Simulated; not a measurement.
# K3ScF6: Na on a K site

Aim: put Na on a K site into a supercell of K3ScF6, relax it, and see where its spin, its levels and any extra charge sit.

Computed with an electronic-structure code (DFT PBE, scalar-relativistic, plane waves, PAW, unless a step's input says otherwise).

### 1 The structure to begin with

The structure is cubic, space group Fm-3m (No. 225). Conventional cell: a = 8.953 Å, b = 8.953 Å, c = 8.953 Å, α = 90.00°, β = 90.00°, γ = 90.00°. Around K (site symmetry -43m) lie 12 F at 3.17 Å. Around K (site symmetry m-3m) lie 6 F at 2.47 Å. Sc (site symmetry m-3m) is surrounded by 6 F at 2.01 Å. F (site symmetry 4mm) has 1 Sc at 2.01 Å and 1 K at 2.47 Å as nearest neighbours.

As a file:

```
K Sc F
1.0
     8.95327    0.00000    0.00000
     0.00000    8.95327    0.00000
     0.00000    0.00000    8.95327
K Sc F
12 4 24
Direct
  0.75000 0.75000 0.75000
  0.25000 0.25000 0.75000
  0.25000 0.75000 0.25000
  0.75000 0.25000 0.25000
  0.25000 0.25000 0.25000
  0.75000 0.75000 0.25000
  0.75000 0.25000 0.75000
  0.25000 0.75000 0.75000
  0.50000 0.50000 0.50000
  0.00000 0.00000 0.50000
  0.00000 0.50000 0.00000
  0.50000 0.00000 0.00000
  0.00000 0.00000 0.00000
  0.50000 0.50000 0.00000
  0.50000 0.00000 0.50000
  0.00000 0.50000 0.50000
  0.22457 0.50000 0.50000
  0.72457 0.00000 0.50000
  0.72457 0.50000 0.00000
  0.22457 0.00000 0.00000
  0.50000 0.50000 0.22457
  0.00000 0.00000 0.22457
  0.00000 0.50000 0.72457
  0.50000 0.00000 0.72457
  0.77543 0.50000 0.50000
  0.27543 0.00000 0.50000
  0.27543 0.50000 0.00000
  0.77543 0.00000 0.00000
  0.50000 0.22457 0.50000
  0.00000 0.72457 0.50000
  0.00000 0.22457 0.00000
  0.50000 0.72457 0.00000
  0.50000 0.77543 0.50000
  0.00000 0.27543 0.50000
  0.00000 0.77543 0.00000
  0.50000 0.27543 0.00000
  0.50000 0.50000 0.77543
  0.00000 0.00000 0.77543
  0.00000 0.50000 0.27543
  0.50000 0.00000 0.27543
```

The runs take a perfect supercell of 40 atoms; the defect goes to fractional position (0.750, 0.750, 0.750).

### 2 The perfect supercell

File input.yaml:

```yaml
crystal:
  lattice:
    - [8.953266, 0.0, 0.0]
    - [0.0, 8.953266, 0.0]
    - [0.0, 0.0, 8.953266]
  atoms:
    - { symbol: K, position: [0.75, 0.75, 0.75] }
    - { symbol: K, position: [0.25, 0.25, 0.75] }
    - { symbol: K, position: [0.25, 0.75, 0.25] }
    - { symbol: K, position: [0.75, 0.25, 0.25] }
    - { symbol: K, position: [0.25, 0.25, 0.25] }
    - { symbol: K, position: [0.75, 0.75, 0.25] }
    - { symbol: K, position: [0.75, 0.25, 0.75] }
    - { symbol: K, position: [0.25, 0.75, 0.75] }
    - { symbol: K, position: [0.5, 0.5, 0.5] }
    - { symbol: K, position: [0.0, 0.0, 0.5] }
    - { symbol: K, position: [0.0, 0.5, 0.0] }
    - { symbol: K, position: [0.5, 0.0, 0.0] }
    - { symbol: Sc, position: [0.0, 0.0, 0.0] }
    - { symbol: Sc, position: [0.5, 0.5, 0.0] }
    - { symbol: Sc, position: [0.5, 0.0, 0.5] }
    - { symbol: Sc, position: [0.0, 0.5, 0.5] }
    - { symbol: F, position: [0.22457, 0.5, 0.5] }
    - { symbol: F, position: [0.72457, 0.0, 0.5] }
    - { symbol: F, position: [0.72457, 0.5, 0.0] }
    - { symbol: F, position: [0.22457, 1.0, 1.0] }
    - { symbol: F, position: [0.5, 0.5, 0.22457] }
    - { symbol: F, position: [1.0, 1.0, 0.22457] }
    - { symbol: F, position: [0.0, 0.5, 0.72457] }
    - { symbol: F, position: [0.5, 0.0, 0.72457] }
    - { symbol: F, position: [0.77543, 0.5, 0.5] }
    - { symbol: F, position: [0.27543, 1.0, 0.5] }
    - { symbol: F, position: [0.27543, 0.5, 1.0] }
    - { symbol: F, position: [0.77543, 0.0, 0.0] }
    - { symbol: F, position: [0.5, 0.22457, 0.5] }
    - { symbol: F, position: [0.0, 0.72457, 0.5] }
    - { symbol: F, position: [1.0, 0.22457, 1.0] }
    - { symbol: F, position: [0.5, 0.72457, 0.0] }
    - { symbol: F, position: [0.5, 0.77543, 0.5] }
    - { symbol: F, position: [1.0, 0.27543, 0.5] }
    - { symbol: F, position: [0.0, 0.77543, 0.0] }
    - { symbol: F, position: [0.5, 0.27543, 1.0] }
    - { symbol: F, position: [0.5, 0.5, 0.77543] }
    - { symbol: F, position: [0.0, 0.0, 0.77543] }
    - { symbol: F, position: [1.0, 0.5, 0.27543] }
    - { symbol: F, position: [0.5, 1.0, 0.27543] }
basis:
  ecutwfc: 420
  fft_grid_basis: typed
kpoints:
  mp_grid: { grid: [2, 2, 2] }
hamiltonian:
  xc: pbe
scf:
  occupations: { method: gaussian, width: 0.05 }
output:
  forces: true
  stress: false
  eigenvalues: true
  bader: false
  write_density: true
  volumetric_format: npy
```

The run is started by

```console
dft run input.yaml --threads 4 --pin off --max-ram 10240MiB --backend cpu --events-out ev --progress --plain --runs-dir out
```

Log, shortened:

```text
Warning: RAYON_NUM_THREADS=4 ignored (pool sized by the plan → 4); use --threads N
[...]
Pseudopotentials: kind: paw
Pseudopotential: K, paw, valence charge 9, recommended cutoff 420 eV (normal), K.paw
Pseudopotential: Sc, paw, valence charge 11, recommended cutoff 420 eV (normal), Sc.paw
Pseudopotential: F, paw, valence charge 7, recommended cutoff 420 eV (normal), F.paw
Functional definition: PBE
[...]
Crystal: 40 atoms, lattice volume = 717.703 Å³
Basis set: ecut = 420 eV, 13949 PW (Γ), exchange–correlation on 120×120×120 points (8 copies of the dense FFT grid, shifted against one another)
Bands: 200, of which v1, the nominal top of the filled ones, is band 160 counted from 1 (159 counted from 0)
[...]
SCF iter   7: F=-46461.508906 eV  HF=-46461.508906 eV  |F-HF|=2.31e-9  |Δ(HF+E_count)|=   3.03e-7  Δρ=9.16e-7  dr2=3.68e-9  ethr=3.13e-11  ⟨swp⟩=9.8  Hψ=2662  notcnv=0
[...]
SCF converged after 7 iterations
Free energy (F): -46461.508906 eV
[...]
E sigma→0 (E₀):  -46461.508906 eV
Fermi energy:    4.182172 eV
[...]
--- Forces (eV/Å), atoms counted from 1 ---
  atom   1  K      0.00000000     0.00000000    -0.00000000
  atom   2  K      0.00000000     0.00000000    -0.00000000
  atom   3  K      0.00000000     0.00000000     0.00000000
  atom   4  K      0.00000000     0.00000000    -0.00000000
  atom   5  K      0.00000000     0.00000000    -0.00000000
  atom   6  K      0.00000000     0.00000000     0.00000000
  atom   7  K      0.00000000     0.00000000     0.00000000
  atom   8  K      0.00000000     0.00000000     0.00000000
[...]
--- Band table (eV) ---
[...]
```

Run time: 8.3 s. Hardware: 4 threads of Arm Neoverse V2, shared host; peak memory 2.5 GiB.

### 3 Relaxing the defect cell

Atoms within 3.2 Å of the site are nudged at random by about 0.03 Å and given small starting moments, so that symmetry and spin can break.

File input.yaml:

```yaml
crystal:
  lattice:
    - [8.953266, 0.0, 0.0]
    - [0.0, 8.953266, 0.0]
    - [0.0, 0.0, 8.953266]
  atoms:
    - { symbol: Na, position: [0.7501572052, 0.7480979915, 0.7525922176], spin: 0.5 }
    - { symbol: K, position: [0.25, 0.25, 0.75] }
    - { symbol: K, position: [0.25, 0.75, 0.25] }
    - { symbol: K, position: [0.75, 0.25, 0.25] }
    - { symbol: K, position: [0.25, 0.25, 0.25] }
    - { symbol: K, position: [0.75, 0.75, 0.25] }
    - { symbol: K, position: [0.75, 0.25, 0.75] }
    - { symbol: K, position: [0.25, 0.75, 0.75] }
    - { symbol: K, position: [0.5, 0.5, 0.5] }
    - { symbol: K, position: [0.0, 0.0, 0.5] }
    - { symbol: K, position: [0.0, 0.5, 0.0] }
    - { symbol: K, position: [0.5, 0.0, 0.0] }
    - { symbol: Sc, position: [0.0, 0.0, 0.0] }
    - { symbol: Sc, position: [0.5, 0.5, 0.0] }
    - { symbol: Sc, position: [0.5, 0.0, 0.5] }
    - { symbol: Sc, position: [0.0, 0.5, 0.5] }
    - { symbol: F, position: [0.22457, 0.5, 0.5] }
    - { symbol: F, position: [0.727381693, 0.0023683239, 0.4948243267], spin: 0.5 }
    - { symbol: F, position: [0.7270448404, 0.4985757618, -0.0019484161], spin: 0.5 }
    - { symbol: F, position: [0.22457, 1.0, 1.0] }
    - { symbol: F, position: [0.5, 0.5, 0.22457] }
    - { symbol: F, position: [1.0, 1.0, 0.22457] }
    - { symbol: F, position: [0.0025573837, 0.499256433, 0.7245507231], spin: 0.5 }
    - { symbol: F, position: [0.5025549172, 0.0019339153, 0.7215427864], spin: 0.5 }
    - { symbol: F, position: [0.7769071518, 0.5013794555, 0.4945327427], spin: 0.5 }
    - { symbol: F, position: [0.27543, 1.0, 0.5] }
    - { symbol: F, position: [0.27543, 0.5, 1.0] }
    - { symbol: F, position: [0.7727998776, 0.0036757624, -0.0024920089], spin: 0.5 }
    - { symbol: F, position: [0.5, 0.22457, 0.5] }
    - { symbol: F, position: [-0.0002952539, 0.726700859, 0.5050081757], spin: 0.5 }
    - { symbol: F, position: [1.0, 0.22457, 1.0] }
    - { symbol: F, position: [0.4963367866, 0.7234213244, -0.0051680796], spin: 0.5 }
    - { symbol: F, position: [0.5050067185, 0.774702481, 0.5030472862], spin: 0.5 }
    - { symbol: F, position: [1.0, 0.27543, 0.5] }
    - { symbol: F, position: [0.0006864564, 0.7761065351, -0.0001768079], spin: 0.5 }
    - { symbol: F, position: [0.5, 0.27543, 1.0] }
    - { symbol: F, position: [0.4911102104, 0.4977685985, 0.7775812816], spin: 0.5 }
    - { symbol: F, position: [-0.0057581812, -0.0061591141, 0.7762388561], spin: 0.5 }
    - { symbol: F, position: [1.0, 0.5, 0.27543] }
    - { symbol: F, position: [0.5, 1.0, 0.27543] }
magnetization:
  spin_polarized: true
basis:
  ecutwfc: 420
  fft_grid_basis: typed
kpoints:
  mp_grid: { grid: [2, 2, 2] }
hamiltonian:
  xc: pbe
scf:
  occupations: { method: gaussian, width: 0.05 }
output:
  forces: true
  stress: false
  eigenvalues: false
  bader: false
  write_density: false
  volumetric_format: npy
  populations: true
relax:
  adjacent_minimum: "off"
  max_steps: 30
  f_tol: 0.05
```

The run is started by

```console
dft run input.yaml --threads 4 --pin off --max-ram 10240MiB --backend cpu --events-out ev --progress --plain --runs-dir out
```

Log:

```text
settings of this run that can trade accuracy for cost: output.eigenvalues: false. Do not mix this run's numbers with those of runs without the same settings; the input reference describes each key
Warning: RAYON_NUM_THREADS=4 ignored (pool sized by the plan → 4); use --threads N
Engine: dft, aarch64-unknown-linux-gnu
[... 1 set-up line as earlier in the session ...]
Pseudopotential: Na, paw, valence charge 9, recommended cutoff 420 eV (normal), Na.paw
[... 4 set-up lines as earlier in the session ...]
  parameter kappa = 0.804
  parameter beta = 0.06672455060314922
  exchange = pbe_x(kappa = kappa, mu = beta*pi^2/3)
  correlation = pbe_c(beta = beta)
Crystal: 40 atoms, lattice volume = 717.703 Å³
Basis set: ecut = 420 eV, 13949 PW (Γ), exchange–correlation on 120×120×120 points (8 copies of the dense FFT grid, shifted against one another)
Bands: 204, of which v1, the nominal top of the filled ones, is band 160 counted from 1 (159 counted from 0)
Symmetry: 1 space group operations
Space group: P1 (ITA 1), of the structure as read, at distance tolerance 9.0e-5 Å
Magnetic group: BNS 1.1 (UNI 1), of the structure as read, at distance tolerance 9.0e-5 Å
k-points: 8
Non-local potential: Na, projectors of the file, l = 0: 3, l = 1: 2, l = 2: 1
Non-local potential: K, projectors of the file, l = 0: 3, l = 1: 2, l = 2: 2
Non-local potential: Sc, projectors of the file, l = 0: 3, l = 1: 2, l = 2: 3, l = 3: 1
Non-local potential: F, projectors of the file, l = 0: 2, l = 1: 2, l = 2: 1
PAW form: soft (Blöchl's): semilocal exchange-correlation on the pseudo side does not see the compensation charge
PAW one-centre angular grid: Na, 110 points (default); XC on 64 Gauss nodes
PAW one-centre angular grid: K, 110 points (default); XC on 64 Gauss nodes
PAW one-centre angular grid: Sc, 590 points (default); XC on 64 Gauss nodes
PAW one-centre angular grid: F, 110 points (default); XC on 64 Gauss nodes
Initial density: superposition of atomic densities (chi_scale 0.1, normalization cell, long waves kept (reshape's long-wave potential 0.08 eV rms))
Starting moments: Σ|m| = 6.5 μB on 13 of 40 sites
Initial wavefunctions: pseudopotential atomic-orbital guess
Functional: x = pbe(κ = 0.804, μ = 0.2195149727645171), c = pbe(β = 0.06672455060314922)
SCF iter   1: F=—  HF=-46448.610892 eV  |F-HF|=—  |Δ(HF+E_count)|=         —  Δρ=8.59e-2 (↑8.59e-2 ↓6.40e-2)  dr2=1.42e2  dr2_m=2.50e0  M=0.000 μB ∫|m|=1.884 μB  β_m=0.30  ethr=3.10e-3  ⟨swp⟩=7.4  Hψ=13599  notcnv=0  defer=193
Mixer restart at iter 1: flushing history
preconditioner: auto → Resta (q_TF=auto, 2.385 Å⁻¹)  ε∞=3.6  [insulator: Δε(μ)=2.641 eV  Ē_g=13.706 eV  σ=0.050 eV  W_gap=1.00  n_scr=170 (ndim 8)  ℏωp=22.3 eV  f_vac=0.000  D(μ)=0.00/eV (n_scr^D=0)  ε∞_Penn≈3.6]
spin=Collinear: Resta preconditioning applied to the charge; magnetization (m = ρ↑ − ρ↓) channel mixes plain (no charge-response kernel on spin).
SCF iter   2: F=—  HF=-46407.133231 eV  |F-HF|=—  |Δ(HF+E_count)|=    4.15e1  Δρ=3.10e-2 (↑3.10e-2 ↓2.24e-2)  dr2=2.14e1  dr2_m=1.61e0  M=0.000 μB ∫|m|=1.091 μB  β_m=0.36  ethr=3.10e-3  ⟨swp⟩=3.4  Hψ=6707  notcnv=0  defer=632
SCF iter   3: F=—  HF=-46404.921323 eV  |F-HF|=—  |Δ(HF+E_count)|=    2.21e0  Δρ=1.67e-2 (↑1.31e-2 ↓1.67e-2)  dr2=6.33e0  dr2_m=6.47e-1  M=0.000 μB ∫|m|=0.630 μB  β_m=0.61  ethr=3.10e-3  ⟨swp⟩=2.4  Hψ=5827  notcnv=0  defer=632
SCF iter   4: F=—  HF=-46409.254906 eV  |F-HF|=—  |Δ(HF+E_count)|=    4.33e0  Δρ=6.64e-3 (↑6.64e-3 ↓5.65e-3)  dr2=7.89e-1  dr2_m=1.35e-2  M=0.000 μB ∫|m|=0.131 μB  β_m=0.61  ethr=1.98e-3  ⟨swp⟩=3.5  Hψ=6142  notcnv=0  defer=632
SCF iter   5: F=—  HF=-46409.150496 eV  |F-HF|=—  |Δ(HF+E_count)|=   1.04e-1  Δρ=2.23e-3 (↑1.93e-3 ↓2.23e-3)  dr2=1.27e-1  dr2_m=1.24e-3  M=0.000 μB ∫|m|=0.049 μB  β_m=0.71  ethr=2.47e-4  ⟨swp⟩=5.7  Hψ=5771  notcnv=0  defer=643
[... 94 lines left out ...]
    - { symbol: K, position: [0.27998554638362255, 0.7208774574309852, 0.7454222232503468] }
    - { symbol: K, position: [0.5061350419452284, 0.5056603430392993, 0.4990782093108984] }
    - { symbol: K, position: [0.0012463092053973215, -0.0035774487445654046, 0.5034594112321862] }
    - { symbol: K, position: [-0.0010891343449802944, 0.5023292203123091, -0.00042249758421887107] }
    - { symbol: K, position: [0.497737255019265, -0.0018460850570398931, -0.0017129340075624448] }
    - { symbol: Sc, position: [-0.008835236070240015, -0.006501474951653481, -0.0038244312299502933] }
    - { symbol: Sc, position: [0.5064865385481924, 0.5034567105749216, -0.004171708887905213] }
    - { symbol: Sc, position: [0.5023879963835093, 0.0014395363665422772, 0.5001307609865822] }
    - { symbol: Sc, position: [3.6214936097996016e-5, 0.499476298702801, 0.5072389474343121] }
    - { symbol: F, position: [0.21414724938503335, 0.5736075515323826, 0.4683649993467067] }
    - { symbol: F, position: [0.7199738977766557, 0.04949727043240662, 0.4585786666104149] }
    - { symbol: F, position: [0.7188474215731037, 0.42968452104772686, -0.027653947186508723] }
    - { symbol: F, position: [0.20363553356499609, 0.933992883717013, 0.9384519759475984] }
    - { symbol: F, position: [0.5547701449089995, 0.5529805761104258, 0.21389034834314077] }
    - { symbol: F, position: [1.0539588283482748, 0.9814784216619927, 0.215454378029906] }
    - { symbol: F, position: [0.05430483211543721, 0.498127931078019, 0.7252610478393562] }
    - { symbol: F, position: [0.5140725601157956, 0.0748015071587099, 0.7158954981352708] }
    - { symbol: F, position: [0.7872010316059529, 0.42302774072015825, 0.5323138656141083] }
    - { symbol: F, position: [0.28509475819345137, 0.9453085941226185, 0.5345869840866488] }
    - { symbol: F, position: [0.29048358045648914, 0.5690577004178171, 1.0288911950457953] }
    - { symbol: F, position: [0.7832408221622139, 0.05866702345908664, 0.06184168605382403] }
    - { symbol: F, position: [0.4485472749912586, 0.21366102992192249, 0.43590357125413803] }
    - { symbol: F, position: [-0.08312074071738007, 0.7118462773557517, 0.5288209674092331] }
    - { symbol: F, position: [1.0585755298747221, 0.21057327802806308, 0.9813523593054873] }
    - { symbol: F, position: [0.5644960697047167, 0.7138675352573606, -0.0752029840249785] }
    - { symbol: F, position: [0.5664204971739518, 0.7926961244397323, 0.5715800578983535] }
    - { symbol: F, position: [1.07212366461609, 0.28197681616285986, 0.5013170203043859] }
    - { symbol: F, position: [-0.08199696186125639, 0.7787598411940556, 0.0002193153567658439] }
    - { symbol: F, position: [0.44977880465519915, 0.28961025286405184, 1.055909220489938] }
    - { symbol: F, position: [0.45369273273733657, 0.4550306824751521, 0.7794078473579944] }
    - { symbol: F, position: [-0.08461235105103279, -0.00654537630640711, 0.7799730781026134] }
    - { symbol: F, position: [0.9692075027438442, 0.4948693307993777, 0.2826735611111637] }
    - { symbol: F, position: [0.4853792222394478, 0.9261611963336557, 0.2845426819249655] }
--- Löwdin populations: 40 sites ---
  site symbol       q [e]    m [muB]
     0     Na      8.1812     0.0000
     1      K      8.1457     0.0000
     2      K      8.1440     0.0000
     3      K      8.1462     0.0000
     4      K      8.1419     0.0000
     5      K      8.1455     0.0000
     6      K      8.1441     0.0000
     7      K      8.1464     0.0000
     8      K      8.1435     0.0000
     9      K      8.1447     0.0000
    10      K      8.1464     0.0000
    11      K      8.1435     0.0000
    12     Sc      9.6051     0.0000
    13     Sc      9.6008     0.0000
    14     Sc      9.6029     0.0000
    15     Sc      9.6055     0.0000
    16      F      7.6251     0.0000
    17      F      7.6098    -0.0000
    18      F      7.6097    -0.0000
    19      F      7.6141    -0.0000
    20      F      7.6203     0.0000
    21      F      7.6193    -0.0000
    22      F      7.6044    -0.0000
    23      F      7.6197    -0.0000
    24      F      7.6163    -0.0000
    25      F      7.6119     0.0000
    26      F      7.6177     0.0000
    27      F      7.6127    -0.0000
    28      F      7.6145    -0.0000
    29      F      7.6155    -0.0000
    30      F      7.6153    -0.0000
    31      F      7.6147    -0.0000
    32      F      7.6169     0.0000
    33      F      7.6232     0.0000
    34      F      7.6089    -0.0000
    35      F      7.6196     0.0000
    36      F      7.6176    -0.0000
    37      F      7.6216    -0.0000
    38      F      7.6124     0.0000
    39      F      7.6235    -0.0000
  spilling = 0.003212 (of n_electrons = 320.000000)
settings of this run that can trade accuracy for cost: output.eigenvalues: false. Do not mix this run's numbers with those of runs without the same settings; the input reference describes each key
```

It took 11 min on 4 threads of Arm Neoverse V2, shared host; peak memory 3.7 GiB.

```
step  energy from step 1 (eV)  largest force component (eV/Å)
   1                    0.000                           0.351
   2                   -0.042                           0.223
   3                   -0.057                           0.122
   4                   -0.089                           0.137
   5                   -0.192                           0.350
   6                   -0.311                           0.579
   7                   -0.523                           0.893
   8                   -1.041                           1.132
   9                   -1.609                           0.403
  10                   -1.881                           0.280
  11                   -2.066                           0.186
  12                   -2.169                           0.058
  13                   -2.166                           0.136
  14                   -2.191                           0.019
  15                   -2.196                           0.027
```

[end of part 1 of 3]
